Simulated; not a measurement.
# ReW3: a relaxation, part 2 of 3

The task: find the equilibrium cell of ReW3.

DFT PBEsol, scalar-relativistic, plane waves, PAW. The steps go on from the part before.

### 3 Rough relaxation on the coarse mesh

input.yaml

```yaml
crystal:
  lattice:
    - [1.57877, -2.245371, 0.0]
    - [1.57877, 2.245371, 0.0]
    - [0.0, 0.0, 8.979683]
  atoms:
    - { symbol: Re, position: [0.0, 0.0, 0.0] }
    - { symbol: W, position: [0.5, 0.5, 0.75072] }
    - { symbol: W, position: [0.0, 0.0, 0.5] }
    - { symbol: W, position: [0.5, 0.5, 0.24928] }
basis:
  ecutwfc: 420
kpoints:
  mp_grid: { grid: [8, 8, 2] }
hamiltonian:
  xc: pbesol
scf:
  occupations: { method: gaussian, width: 0.1 }
output:
  forces: true
  stress: true
  eigenvalues: true
relax:
  adjacent_minimum: "off"
  f_tol: 0.05
  max_steps: 80
  cell: { stress_tol: 0.5 }
```

The run is started by

```console
$ dft run input.yaml --threads 2 --pin off --max-ram 5120MiB --backend cpu --events-out ev --progress --plain --runs-dir out
```

The program printed:

```text
Warning: RAYON_NUM_THREADS=2 ignored (pool sized by the plan → 2); use --threads N
Engine: dft, x86_64-unknown-linux-gnu
Pseudopotentials: kind: paw
Pseudopotential: Re, paw, valence charge 15, recommended cutoff 420 eV (normal), Re.paw
Pseudopotential: W, paw, valence charge 14, recommended cutoff 420 eV (normal), W.paw
Functional definition: PBEsol
  exchange = pbesol_x
  correlation = pbesol_c
Crystal: 4 atoms, lattice volume = 63.665 Å³
Basis set: ecut = 420 eV, 1257 PW (Γ), exchange–correlation on 40×40×128 points (8 copies of the dense FFT grid, shifted against one another)
Bands: 35, of which v1, the nominal top of the filled ones, is band 29 counted from 1 (28 counted from 0)
Symmetry: 8 space group operations
Space group: Cmmm (ITA 65), of the structure as read, at distance tolerance 4.0e-5 Å
k-points: 42 of 128
Non-local potential: Re, projectors of the file, l = 0: 3, l = 1: 2, l = 2: 2, l = 3: 1
Non-local potential: W, projectors of the file, l = 0: 3, l = 1: 2, l = 2: 2, l = 3: 1
PAW form: soft (Blöchl's): semilocal exchange-correlation on the pseudo side does not see the compensation charge
PAW frozen core: Re, regenerated for the run's functional, and the local potential with it (the file was generated under x = pbe(κ = 0.804, μ = 0.2195149727645171), c = pbe(β = 0.06672455060314922))
PAW frozen core: W, regenerated for the run's functional, and the local potential with it (the file was generated under x = pbe(κ = 0.804, μ = 0.2195149727645171), c = pbe(β = 0.06672455060314922))
PAW one-centre angular grid: Re, 590 points (default); XC on 64 Gauss nodes
PAW one-centre angular grid: W, 590 points (default); XC on 64 Gauss nodes
Initial density: superposition of atomic densities (neutral atoms: chi_scale 0, normalization atom), corrected by the library's trained network
Initial wavefunctions: pseudopotential atomic-orbital guess
Functional: x = pbesol(κ = 0.804, μ = 0.12345679012345678), c = pbesol(β = 0.046)
SCF iter   1: F=—  HF=-41506.682226 eV  |F-HF|=—  |Δ(HF+E_count)|=         —  Δρ=7.76e-3  dr2=1.92e-1  ethr=1.77e-3  ⟨swp⟩=4.9  Hψ=4976  notcnv=0
preconditioner: auto → Kerker (q_TF=auto, 2.678 Å⁻¹)  [metal: Δε(μ)=0.075 eV  Ē_g=5.343 eV  σ=0.100 eV  W_gap=0.36  n_scr=18 (ndim 8)  ℏωp=23.3 eV  f_vac=0.000  D(μ)=1.67/eV (n_scr^D=6)]
SCF iter   2: F=—  HF=-41506.674007 eV  |F-HF|=—  |Δ(HF+E_count)|=   8.22e-3  Δρ=4.23e-3  dr2=6.84e-2  ethr=3.36e-4  ⟨swp⟩=1.0  Hψ=1806  notcnv=0
SCF iter   3: F=—  HF=-41506.669339 eV  |F-HF|=—  |Δ(HF+E_count)|=   4.67e-3  Δρ=6.08e-4  dr2=1.17e-3  ethr=1.20e-4  ⟨swp⟩=1.5  Hψ=1478  notcnv=0
SCF iter   4: F=—  HF=-41506.669148 eV  |F-HF|=—  |Δ(HF+E_count)|=   1.91e-4  Δρ=1.41e-4  dr2=7.29e-5  ethr=2.06e-6  ⟨swp⟩=2.0  Hψ=1895  notcnv=0
SCF iter   5: F=—  HF=-41506.669131 eV  |F-HF|=—  |Δ(HF+E_count)|=   1.65e-5  Δρ=3.91e-5  dr2=1.27e-6  ethr=1.28e-7  ⟨swp⟩=1.6  Hψ=1531  notcnv=0
SCF iter   6: F=-41506.669131 eV  HF=-41506.669131 eV  |F-HF|=1.05e-8  |Δ(HF+E_count)|=   2.28e-7  Δρ=5.58e-6  dr2=1.91e-8  ethr=1.75e-10  ⟨swp⟩=8.8  Hψ=6472  notcnv=0
SCF 1 converged in 6 iterations: F = -41506.669131 eV  dr2 = 1.91e-8
relax step   1: F+E_penalty+E_count = -41506.66913107 eV  Δ(F+E_penalty+E_count) = +0.000e0 eV  max|allowed force component| = 2.440e-1 eV/Å  Δτ_max = 0.0000 Å  P = -10.436 GPa  Ω = 63.665 Å³  (6 SCF iters, dr2 threshold 1.00e-7 eV, accepted)
Crystal: 4 atoms, lattice volume = 56.791 Å³
Basis set: ecut = 420 eV, 1123 PW (Γ), exchange–correlation on 40×40×128 points (8 copies of the dense FFT grid, shifted against one another)
Initial density: handed on by an earlier stage of this run
Initial wavefunctions: those handed on with the density
iter 1 solved again at ethr=1.16e-3 eV; its pass at ethr=3.10e-3 eV (dr2=6.62e-1 eV) is discarded
SCF iter   1: F=—  HF=-41506.305971 eV  |F-HF|=—  |Δ(HF+E_count)|=         —  Δρ=1.21e-2  dr2=6.62e-1  ethr=1.16e-3  ⟨swp⟩=1.1  Hψ=7869  notcnv=0
preconditioner: auto → Kerker (q_TF=auto, 2.730 Å⁻¹)  [metal: Δε(μ)=0.054 eV  Ē_g=6.064 eV  σ=0.100 eV  W_gap=0.30  n_scr=18 (ndim 8)  ℏωp=24.6 eV  f_vac=0.000  D(μ)=2.24/eV (n_scr^D=18)]
SCF iter   2: F=—  HF=-41506.284953 eV  |F-HF|=—  |Δ(HF+E_count)|=   2.10e-2  Δρ=7.12e-3  dr2=2.77e-1  ethr=1.16e-3  ⟨swp⟩=1.0  Hψ=1470  notcnv=0
SCF iter   3: F=—  HF=-41506.268226 eV  |F-HF|=—  |Δ(HF+E_count)|=   1.67e-2  Δρ=1.19e-3  dr2=5.91e-3  ethr=4.86e-4  ⟨swp⟩=1.5  Hψ=1557  notcnv=0  defer=1
SCF iter   4: F=—  HF=-41506.267540 eV  |F-HF|=—  |Δ(HF+E_count)|=   6.86e-4  Δρ=2.77e-4  dr2=3.79e-5  ethr=1.04e-5  ⟨swp⟩=1.5  Hψ=1730  notcnv=0  defer=1
SCF iter   5: F=—  HF=-41506.267530 eV  |F-HF|=—  |Δ(HF+E_count)|=   9.63e-6  Δρ=5.49e-5  dr2=1.95e-6  ethr=6.64e-8  ⟨swp⟩=2.0  Hψ=1954  notcnv=0  defer=1
SCF iter   6: F=-41506.267530 eV  HF=-41506.267530 eV  |F-HF|=2.58e-8  |Δ(HF+E_count)|=   4.28e-7  Δρ=8.41e-6  dr2=4.33e-8  ethr=7.02e-10  ⟨swp⟩=7.9  Hψ=6077  notcnv=0
SCF 2 converged in 6 iterations: F = -41506.267530 eV  dr2 = 4.33e-8
relax step   2: F+E_penalty+E_count = -41506.26752960 eV  Δ(F+E_penalty+E_count) = +4.016e-1 eV  max|allowed force component| = 5.863e-1 eV/Å  Δτ_max = 0.0348 Å  P = +33.221 GPa  Ω = 56.791 Å³  energy of the carried Pulay correction = +3.638e-3 eV  (6 SCF iters, dr2 threshold 4.00e-7 eV, rejected (line search))
Crystal: 4 atoms, lattice volume = 61.884 Å³
Basis set: ecut = 420 eV, 1235 PW (Γ), exchange–correlation on 40×40×128 points (8 copies of the dense FFT grid, shifted against one another)
iter 1 solved again at ethr=8.81e-4 eV; its pass at ethr=3.10e-3 eV (dr2=5.02e-1 eV) is discarded
SCF iter   1: F=—  HF=-41506.773799 eV  |F-HF|=—  |Δ(HF+E_count)|=         —  Δρ=9.57e-3  dr2=5.03e-1  ethr=8.81e-4  ⟨swp⟩=1.0  Hψ=7054  notcnv=0
preconditioner: auto → Kerker (q_TF=auto, 2.691 Å⁻¹)  [metal: Δε(μ)=0.052 eV  Ē_g=5.520 eV  σ=0.100 eV  W_gap=0.27  n_scr=18 (ndim 8)  ℏωp=23.6 eV  f_vac=0.000  D(μ)=1.66/eV (n_scr^D=6)]
SCF iter   2: F=—  HF=-41506.757629 eV  |F-HF|=—  |Δ(HF+E_count)|=   1.62e-2  Δρ=5.57e-3  dr2=2.06e-1  ethr=8.81e-4  ⟨swp⟩=1.0  Hψ=1470  notcnv=0
SCF iter   3: F=—  HF=-41506.745727 eV  |F-HF|=—  |Δ(HF+E_count)|=   1.19e-2  Δρ=9.60e-4  dr2=2.90e-3  ethr=3.61e-4  ⟨swp⟩=1.4  Hψ=1516  notcnv=0
SCF iter   4: F=—  HF=-41506.745306 eV  |F-HF|=—  |Δ(HF+E_count)|=   4.21e-4  Δρ=1.86e-4  dr2=5.38e-5  ethr=5.09e-6  ⟨swp⟩=2.0  Hψ=1956  notcnv=0
SCF iter   5: F=—  HF=-41506.745291 eV  |F-HF|=—  |Δ(HF+E_count)|=   1.59e-5  Δρ=4.26e-5  dr2=1.05e-6  ethr=9.44e-8  ⟨swp⟩=2.1  Hψ=1854  notcnv=0  defer=1
SCF iter   6: F=—  HF=-41506.745290 eV  |F-HF|=—  |Δ(HF+E_count)|=   1.85e-7  Δρ=6.87e-6  dr2=3.97e-8  ethr=1.85e-9  ⟨swp⟩=2.0  Hψ=2004  notcnv=0  defer=1
SCF iter   7: F=-41506.745290 eV  HF=-41506.745290 eV  |F-HF|=6.26e-10  |Δ(HF+E_count)|=   4.21e-9  Δρ=1.08e-6  dr2=9.33e-10  ethr=7.02e-12  ⟨swp⟩=6.6  Hψ=5877  notcnv=0
SCF 3 converged in 7 iterations: F = -41506.745290 eV  dr2 = 9.33e-10
relax step   3: F+E_penalty+E_count = -41506.74529038 eV  Δ(F+E_penalty+E_count) = -7.616e-2 eV  max|allowed force component| = 7.614e-2 eV/Å  Δτ_max = 0.0103 Å  P = -1.548 GPa  Ω = 61.884 Å³  energy of the carried Pulay correction = +9.041e-4 eV  (7 SCF iters, accepted)
Crystal: 4 atoms, lattice volume = 61.580 Å³
Basis set: ecut = 420 eV, 1227 PW (Γ), exchange–correlation on 40×40×128 points (8 copies of the dense FFT grid, shifted against one another)
iter 1 solved again at ethr=4.56e-6 eV; its pass at ethr=3.10e-3 eV (dr2=2.60e-3 eV) is discarded
SCF iter   1: F=—  HF=-41506.747133 eV  |F-HF|=—  |Δ(HF+E_count)|=         —  Δρ=8.55e-4  dr2=2.65e-3  ethr=4.56e-6  ⟨swp⟩=2.3  Hψ=6504  notcnv=0
preconditioner: auto → Kerker (q_TF=auto, 2.693 Å⁻¹)  [metal: Δε(μ)=0.062 eV  Ē_g=5.547 eV  σ=0.100 eV  W_gap=0.34  n_scr=18 (ndim 8)  ℏωp=23.7 eV  f_vac=0.000  D(μ)=1.84/eV (n_scr^D=6)]
SCF iter   2: F=—  HF=-41506.747036 eV  |F-HF|=—  |Δ(HF+E_count)|=   9.64e-5  Δρ=4.87e-4  dr2=1.06e-3  ethr=4.56e-6  ⟨swp⟩=1.0  Hψ=1470  notcnv=0
SCF iter   3: F=—  HF=-41506.746971 eV  |F-HF|=—  |Δ(HF+E_count)|=   6.56e-5  Δρ=6.82e-5  dr2=2.20e-5  ethr=1.86e-6  ⟨swp⟩=1.2  Hψ=1498  notcnv=0
SCF iter   4: F=—  HF=-41506.746954 eV  |F-HF|=—  |Δ(HF+E_count)|=   1.71e-5  Δρ=1.99e-5  dr2=7.95e-7  ethr=3.86e-8  ⟨swp⟩=1.4  Hψ=1512  notcnv=0
iter 5 did not close the SCF: its close was put off for the readings that it lacked (scf_convergence_deferred on its scf_iter line)
SCF iter   5: F=-41506.746953 eV  HF=-41506.746954 eV  |F-HF|=2.52e-8  |Δ(HF+E_count)|=   1.57e-7  Δρ=5.04e-6  dr2=3.12e-8  ethr=1.39e-9  ⟨swp⟩=2.0  Hψ=1989  notcnv=0
SCF iter   6: F=-41506.746954 eV  HF=-41506.746954 eV  |F-HF|=2.18e-10  |Δ(HF+E_count)|=   3.81e-9  Δρ=8.82e-7  dr2=4.11e-10  ethr=5.48e-11  ⟨swp⟩=2.1  Hψ=4250  notcnv=0
SCF 4 converged in 6 iterations: F = -41506.746954 eV  dr2 = 4.11e-10
relax step   4: F+E_penalty+E_count = -41506.74695352 eV  Δ(F+E_penalty+E_count) = -1.663e-3 eV  max|allowed force component| = 1.242e-4 eV/Å  Δτ_max = 0.0039 Å  P = +0.116 GPa  Ω = 61.580 Å³  energy of the carried Pulay correction = +1.061e-3 eV  (6 SCF iters, dr2 threshold 4.00e-7 eV, accepted)
Crystal: 4 atoms, lattice volume = 61.565 Å³
iter 1 solved again at ethr=1.94e-7 eV; its pass at ethr=3.10e-3 eV (dr2=1.10e-4 eV) is discarded
SCF iter   1: F=—  HF=-41506.747198 eV  |F-HF|=—  |Δ(HF+E_count)|=         —  Δρ=5.79e-4  dr2=1.19e-4  ethr=1.94e-7  ⟨swp⟩=3.0  Hψ=7463  notcnv=0
preconditioner: auto → Kerker (q_TF=auto, 2.693 Å⁻¹)  [metal: Δε(μ)=0.046 eV  Ē_g=5.550 eV  σ=0.100 eV  W_gap=0.25  n_scr=18 (ndim 8)  ℏωp=23.7 eV  f_vac=0.000  D(μ)=1.76/eV (n_scr^D=6)]
SCF iter   2: F=—  HF=-41506.747168 eV  |F-HF|=—  |Δ(HF+E_count)|=   2.92e-5  Δρ=3.28e-4  dr2=4.45e-5  ethr=1.94e-7  ⟨swp⟩=1.0  Hψ=1470  notcnv=0
SCF iter   3: F=—  HF=-41506.747158 eV  |F-HF|=—  |Δ(HF+E_count)|=   1.02e-5  Δρ=3.55e-5  dr2=1.10e-6  ethr=7.81e-8  ⟨swp⟩=2.3  Hψ=2102  notcnv=0
iter 4 did not close the SCF: its close was put off for the readings that it lacked (scf_convergence_deferred on its scf_iter line)
SCF iter   4: F=-41506.747158 eV  HF=-41506.747158 eV  |F-HF|=3.30e-8  |Δ(HF+E_count)|=   2.16e-7  Δρ=4.97e-6  dr2=3.91e-8  ethr=1.94e-9  ⟨swp⟩=2.1  Hψ=1937  notcnv=0
iter 5 did not close the SCF: its close was put off for the readings that it lacked (scf_convergence_deferred on its scf_iter line)
SCF iter   5: F=-41506.747158 eV  HF=-41506.747158 eV  |F-HF|=3.07e-9  |Δ(HF+E_count)|=   3.79e-9  Δρ=1.20e-6  dr2=3.51e-9  ethr=6.85e-11  ⟨swp⟩=1.6  Hψ=1560  notcnv=0
SCF iter   6: F=-41506.747158 eV  HF=-41506.747158 eV  |F-HF|=5.09e-11  |Δ(HF+E_count)|=  3.35e-10  Δρ=2.49e-7  dr2=6.13e-11  ethr=6.16e-12  ⟨swp⟩=1.5  Hψ=3448  notcnv=0
SCF 5 converged in 6 iterations: F = -41506.747158 eV  dr2 = 6.13e-11
relax step   5: F+E_penalty+E_count = -41506.74715789 eV  Δ(F+E_penalty+E_count) = -2.044e-4 eV  max|allowed force component| = 1.449e-2 eV/Å  Δτ_max = 0.0007 Å  P = +0.216 GPa  Ω = 61.565 Å³  energy of the carried Pulay correction = +1.069e-3 eV  (6 SCF iters, dr2 threshold 4.00e-7 eV, accepted)
Crystal: 4 atoms, lattice volume = 61.601 Å³
iter 1 solved again at ethr=1.42e-7 eV; its pass at ethr=3.10e-3 eV (dr2=8.11e-5 eV) is discarded
SCF iter   1: F=—  HF=-41506.747374 eV  |F-HF|=—  |Δ(HF+E_count)|=         —  Δρ=3.04e-4  dr2=8.20e-5  ethr=1.42e-7  ⟨swp⟩=3.0  Hψ=6795  notcnv=0
preconditioner: auto → Kerker (q_TF=auto, 2.693 Å⁻¹)  [metal: Δε(μ)=0.056 eV  Ē_g=5.546 eV  σ=0.100 eV  W_gap=0.31  n_scr=18 (ndim 8)  ℏωp=23.7 eV  f_vac=0.000  D(μ)=1.77/eV (n_scr^D=6)]
SCF iter   2: F=—  HF=-41506.747359 eV  |F-HF|=—  |Δ(HF+E_count)|=   1.56e-5  Δρ=1.70e-4  dr2=3.06e-5  ethr=1.42e-7  ⟨swp⟩=1.0  Hψ=1470  notcnv=0
SCF iter   3: F=—  HF=-41506.747355 eV  |F-HF|=—  |Δ(HF+E_count)|=   3.55e-6  Δρ=1.78e-5  dr2=5.97e-7  ethr=5.37e-8  ⟨swp⟩=1.4  Hψ=1501  notcnv=0
iter 4 did not close the SCF: its close was put off for the readings that it lacked (scf_convergence_deferred on its scf_iter line)
SCF iter   4: F=-41506.747355 eV  HF=-41506.747355 eV  |F-HF|=2.47e-8  |Δ(HF+E_count)|=   1.24e-7  Δρ=4.53e-6  dr2=2.95e-8  ethr=1.05e-9  ⟨swp⟩=2.0  Hψ=1777  notcnv=0
iter 5 did not close the SCF: its close was put off for the readings that it lacked (scf_convergence_deferred on its scf_iter line)
SCF iter   5: F=-41506.747355 eV  HF=-41506.747355 eV  |F-HF|=3.35e-10  |Δ(HF+E_count)|=   4.19e-9  Δρ=9.85e-7  dr2=6.19e-10  ethr=5.17e-11  ⟨swp⟩=2.1  Hψ=1945  notcnv=0
SCF iter   6: F=-41506.747355 eV  HF=-41506.747355 eV  |F-HF|=1.02e-10  |Δ(HF+E_count)|=  1.38e-10  Δρ=1.85e-7  dr2=1.12e-10  ethr=1.09e-12  ⟨swp⟩=1.0  Hψ=3647  notcnv=0
SCF 6 converged in 6 iterations: F = -41506.747355 eV  dr2 = 1.12e-10
relax step   6: F+E_penalty+E_count = -41506.74735520 eV  Δ(F+E_penalty+E_count) = -1.973e-4 eV  max|allowed force component| = 9.487e-3 eV/Å  Δτ_max = 0.0013 Å  P = +0.007 GPa  Ω = 61.601 Å³  energy of the carried Pulay correction = +1.050e-3 eV  (6 SCF iters, dr2 threshold 4.00e-7 eV, accepted)
Basis set: ecut = 420 eV, 1227 PW (Γ), exchange–correlation on 40×40×120 points (8 copies of the dense FFT grid, shifted against one another)
Initial wavefunctions: pseudopotential atomic-orbital guess (no wavefunctions were taken with the density)
iter 1 solved again at ethr=8.79e-9 eV; its pass at ethr=3.10e-3 eV (dr2=5.01e-6 eV) is discarded
SCF iter   1: F=—  HF=-41506.746317 eV  |F-HF|=—  |Δ(HF+E_count)|=         —  Δρ=9.60e-5  dr2=7.78e-7  ethr=8.79e-9  ⟨swp⟩=4.3  Hψ=9669  notcnv=0
preconditioner: auto → Kerker (q_TF=auto, 2.693 Å⁻¹)  [metal: Δε(μ)=0.055 eV  Ē_g=5.546 eV  σ=0.100 eV  W_gap=0.30  n_scr=18 (ndim 8)  ℏωp=23.7 eV  f_vac=0.000  D(μ)=1.77/eV (n_scr^D=6)]
SCF iter   2: F=—  HF=-41506.746308 eV  |F-HF|=—  |Δ(HF+E_count)|=   8.73e-6  Δρ=5.09e-5  dr2=2.13e-7  ethr=1.36e-9  ⟨swp⟩=1.0  Hψ=1470  notcnv=0
iter 3 did not close the SCF: its close was put off for the readings that it lacked (scf_convergence_deferred on its scf_iter line)
SCF iter   3: F=-41506.746308 eV  HF=-41506.746308 eV  |F-HF|=0.00e0  |Δ(HF+E_count)|=   1.39e-8  Δρ=2.01e-6  dr2=6.74e-10  ethr=3.74e-10  ⟨swp⟩=2.9  Hψ=2640  notcnv=0
iter 4 did not close the SCF: its close was put off for the readings that it lacked (scf_convergence_deferred on its scf_iter line)
SCF iter   4: F=-41506.746308 eV  HF=-41506.746308 eV  |F-HF|=0.00e0  |Δ(HF+E_count)|=  1.46e-11  Δρ=2.87e-7  dr2=2.54e-11  ethr=1.18e-12  ⟨swp⟩=2.3  Hψ=2355  notcnv=0
iter 5 did not close the SCF: its close was put off for the readings that it lacked (scf_convergence_deferred on its scf_iter line)
SCF iter   5: F=-41506.746308 eV  HF=-41506.746308 eV  |F-HF|=1.46e-11  |Δ(HF+E_count)|=  7.28e-12  Δρ=4.13e-8  dr2=1.40e-12  ethr=1.00e-12  ⟨swp⟩=1.0  Hψ=1470  notcnv=0
iter 6 did not close the SCF: its close was put off for the readings that it lacked (scf_convergence_deferred on its scf_iter line)
SCF iter   6: F=-41506.746308 eV  HF=-41506.746308 eV  |F-HF|=0.00e0  |Δ(HF+E_count)|=    0.00e0  Δρ=5.68e-9  dr2=2.52e-14  ethr=1.00e-12  ⟨swp⟩=1.0  Hψ=1470  notcnv=0
SCF iter   7: F=-41506.746308 eV  HF=-41506.746308 eV  |F-HF|=7.28e-12  |Δ(HF+E_count)|=  7.28e-12  Δρ=1.46e-9  dr2=6.72e-15  ethr=1.00e-12  ⟨swp⟩=1.0  Hψ=3108  notcnv=0
SCF 7 converged in 7 iterations: F = -41506.746308 eV  dr2 = 6.72e-15
relax step   7: F+E_penalty+E_count = -41506.74630813 eV  Δ(F+E_penalty+E_count) = +1.047e-3 eV  max|allowed force component| = 9.485e-3 eV/Å  Δτ_max = 0.0000 Å  P = +0.005 GPa  Ω = 61.601 Å³  stress off target by 8.51e-2 GPa  SCF on the basis re-selected at this cell (its energy is not comparable with the rows above)  (7 SCF iters)
basis re-selected at this cell: Δ(F+E_penalty+E_count) = +1.047e-3 eV, ΔP = -0.001 GPa vs the last step (what re-selecting the basis moved, of the pressure what is left beyond the Pulay correction that the steps carried, after the strain that the cell walked since its last selection, with what the two solves' SCF thresholds leave and, on support functions, any second-order correction that the steps lacked; it is no measure of the basis error at this ecutwfc). The dense FFT grid was sized anew with the basis: this SCF ran on 20×20×60 points, the steps before it on 20×20×64, so part of this shift can come from that change (see relax.cell in the input reference). This SCF's stress stands 8.51e-2 GPa from its target on what of the cell is left free (relax.cell.stress_tol is 5.00e-1 GPa) and its largest allowed force component is 9.48e-3 eV/Å (relax.f_tol is 5.00e-2 eV/Å): within both
SCF converged after 7 iterations
Free energy (F): -41506.746308 eV
Harris-Foulkes:  -41506.746308 eV  (|F-HF|=7.28e-12)
Internal energy: -41506.737469 eV  (E = F + TS)
E sigma→0 (E₀):  -41506.741889 eV
Entropy (-TS):   -0.008839 eV (-2.210 meV/atom)
Fermi energy:    23.327731 eV
--- Per-component energies (eV) ---
  E_band       = -312.408706
  E_kinetic    = 1893.893995
  E_local      = -2562.709705  (includes V_loc(G=0)·N_el)
  E_nonlocal   = 60.202100
  E_hartree    = 922.182929
  E_xc         = -1197.806112
  E_vxc        = -1021.108707  (∫ρ·V_xc dr)
  E_paw        = -33839.236774  (= ΣΔE_a)
  E_vpaw       = -527.051982  (= ΣTr[D̂ρ^β])
  E_aug_tail   = -0.000265  (compensation charges beyond the density's cutoff)
  E_ewald      = -6784.162276
  E_core_change = 0.898638  (= ΣΔE_core)
  E_smearing   = -0.008839  (= −TS)
  E_closure    = -0.000000  (closes the sum)
  Σ components = -41506.746308   (vs F -41506.746308, Δ=0.00e0)
--- Forces (eV/Å), atoms counted from 1 ---
  atom   1  Re     0.00000000     0.00000000     0.00000000
  atom   2  W      0.00000000     0.00000000     0.00948453
  atom   3  W      0.00000000     0.00000000     0.00000000
  atom   4  W      0.00000000     0.00000000    -0.00948453
  max |Σ_I F_I| component: 1.97e-31 eV/Å
--- Stress (GPa, compression-positive) ---
        0.032570       0.000000       0.000000
        0.000000      -0.085112       0.000000
        0.000000       0.000000       0.068444
  P = ⅓ Tr σ = 0.0053 GPa (0.053 kbar)
--- Band table (eV; the first three rows and the last of 42) ---
  k-point 0: bands = ["-57.2912", "-50.8096", "-50.7932", "-50.6346", "-19.2597", "-18.8867", "-18.6805", "-15.5302", "-15.1726", "-14.7402", "-14.6447", "-14.5537", "-14.4099", "-14.4096", "-14.4025", "-14.2880", "13.2588", "15.6529", "15.8672", "16.6424", "19.0733", "20.2638", "20.5951", "20.8567", "21.2682", "21.4007", "21.6954", "21.8187", "23.7590", "23.9207", "24.1937", "24.1988", "24.7354", "24.8279", "25.2697"]
  k-point 1: bands = ["-57.2912", "-50.8101", "-50.7926", "-50.6347", "-19.2593", "-18.8867", "-18.6805", "-15.5698", "-15.1048", "-14.7461", "-14.6363", "-14.5825", "-14.4098", "-14.4097", "-14.4052", "-14.2880", "13.8254", "14.2435", "16.4628", "16.8408", "19.1423", "19.8952", "21.1533", "21.2228", "21.5525", "21.7804", "21.8015", "22.1419", "22.2383", "22.7322", "23.8479", "24.1937", "24.9523", "25.1844", "25.4401"]
  k-point 2: bands = ["-57.2838", "-50.7965", "-50.7823", "-50.6260", "-19.2431", "-18.9590", "-18.7313", "-15.4961", "-15.1829", "-14.8050", "-14.7695", "-14.5295", "-14.5290", "-14.4742", "-14.4551", "-14.3427", "13.8206", "16.1297", "16.3345", "17.1628", "19.1928", "20.3071", "20.4496", "20.4886", "20.7016", "21.3789", "21.4871", "22.2678", "22.6598", "23.6035", "23.9153", "24.6718", "25.0039", "25.0860", "25.3902"]
  k-point 41: bands = ["-57.2022", "-50.6734", "-50.6633", "-50.5123", "-19.5736", "-19.2562", "-19.0819", "-15.6870", "-15.5836", "-15.3695", "-15.2523", "-15.2106", "-15.1176", "-14.9185", "-14.8665", "-14.5159", "16.8603", "17.3319", "17.3345", "17.4477", "17.6771", "17.7973", "19.6137", "20.3598", "21.6421", "21.6938", "23.4795", "24.0946", "25.3136", "25.4486", "25.6921", "25.8786", "26.9739", "28.2128", "28.3203"]
--- Relaxed structure (6 steps of the walk, 5 accepted, 1 SCFs on fresh bases) ---
  F+E_penalty+E_count = -41506.74630813 eV   max|allowed force component| = 9.485e-3 eV/Å   (the final SCF, on the basis selected at the relaxed cell)
  cell:  # Å, volume = 61.6011 Å³
    - [1.5693800299708225, -2.223579004683394, 0.0]
    - [1.5693800299708225, 2.223579004683394, 0.0]
    - [0.0, 0.0, 8.826276978110583]
  atoms:
    - { symbol: Re, position: [0.0, 0.0, 0.0] }
    - { symbol: W, position: [0.5, 0.5, 0.7522227703506835] }
    - { symbol: W, position: [0.0, 0.0, 0.4999999999999999] }
    - { symbol: W, position: [0.5, 0.5, 0.2477772296493163] }
```

Run time: 13 s. Hardware: 2 threads of Intel Xeon 6975P-C (Granite Rapids), shared host; peak memory 0.47 GiB.

Relaxation path:

```csv
step,energy from step 1 (eV/cell),largest force component (eV/Å),pressure (GPa),volume (Å³)
1,0.0000,0.2440,-10.44,63.66
2,0.4016,0.5863,33.22,56.79
3,-0.0762,0.0761,-1.55,61.88
4,-0.0778,0.0001,0.12,61.58
5,-0.0780,0.0145,0.22,61.56
6,-0.0782,0.0095,0.01,61.60
7,-0.0772,0.0095,0.01,61.60
```

Step 1 is the start. Step 7 repeats the geometry before it on a plane-wave basis chosen anew for that cell, so its energy need not be comparable with the rows above. Step 2 was tried and not accepted.

Lengths and angles in the start's conventional setting:

|  | before | after | change |
| --- | --- | --- | --- |
| a (Å) | 3.158 | 3.139 | -0.6 % |
| b (Å) | 4.491 | 4.447 | -1.0 % |
| c (Å) | 8.980 | 8.826 | -1.7 % |
| volume (Å³/atom) | 15.92 | 15.40 | -3.2 % |
| shortest distance (Å) | 2.739 | 2.692 | -1.7 % |
| space group (0.01 Å) | Cmmm | Cmmm | same |

The run keeps the 8 symmetry operations of the start, so it could not have lowered the symmetry.

(Part 2 of 3 ends here.)
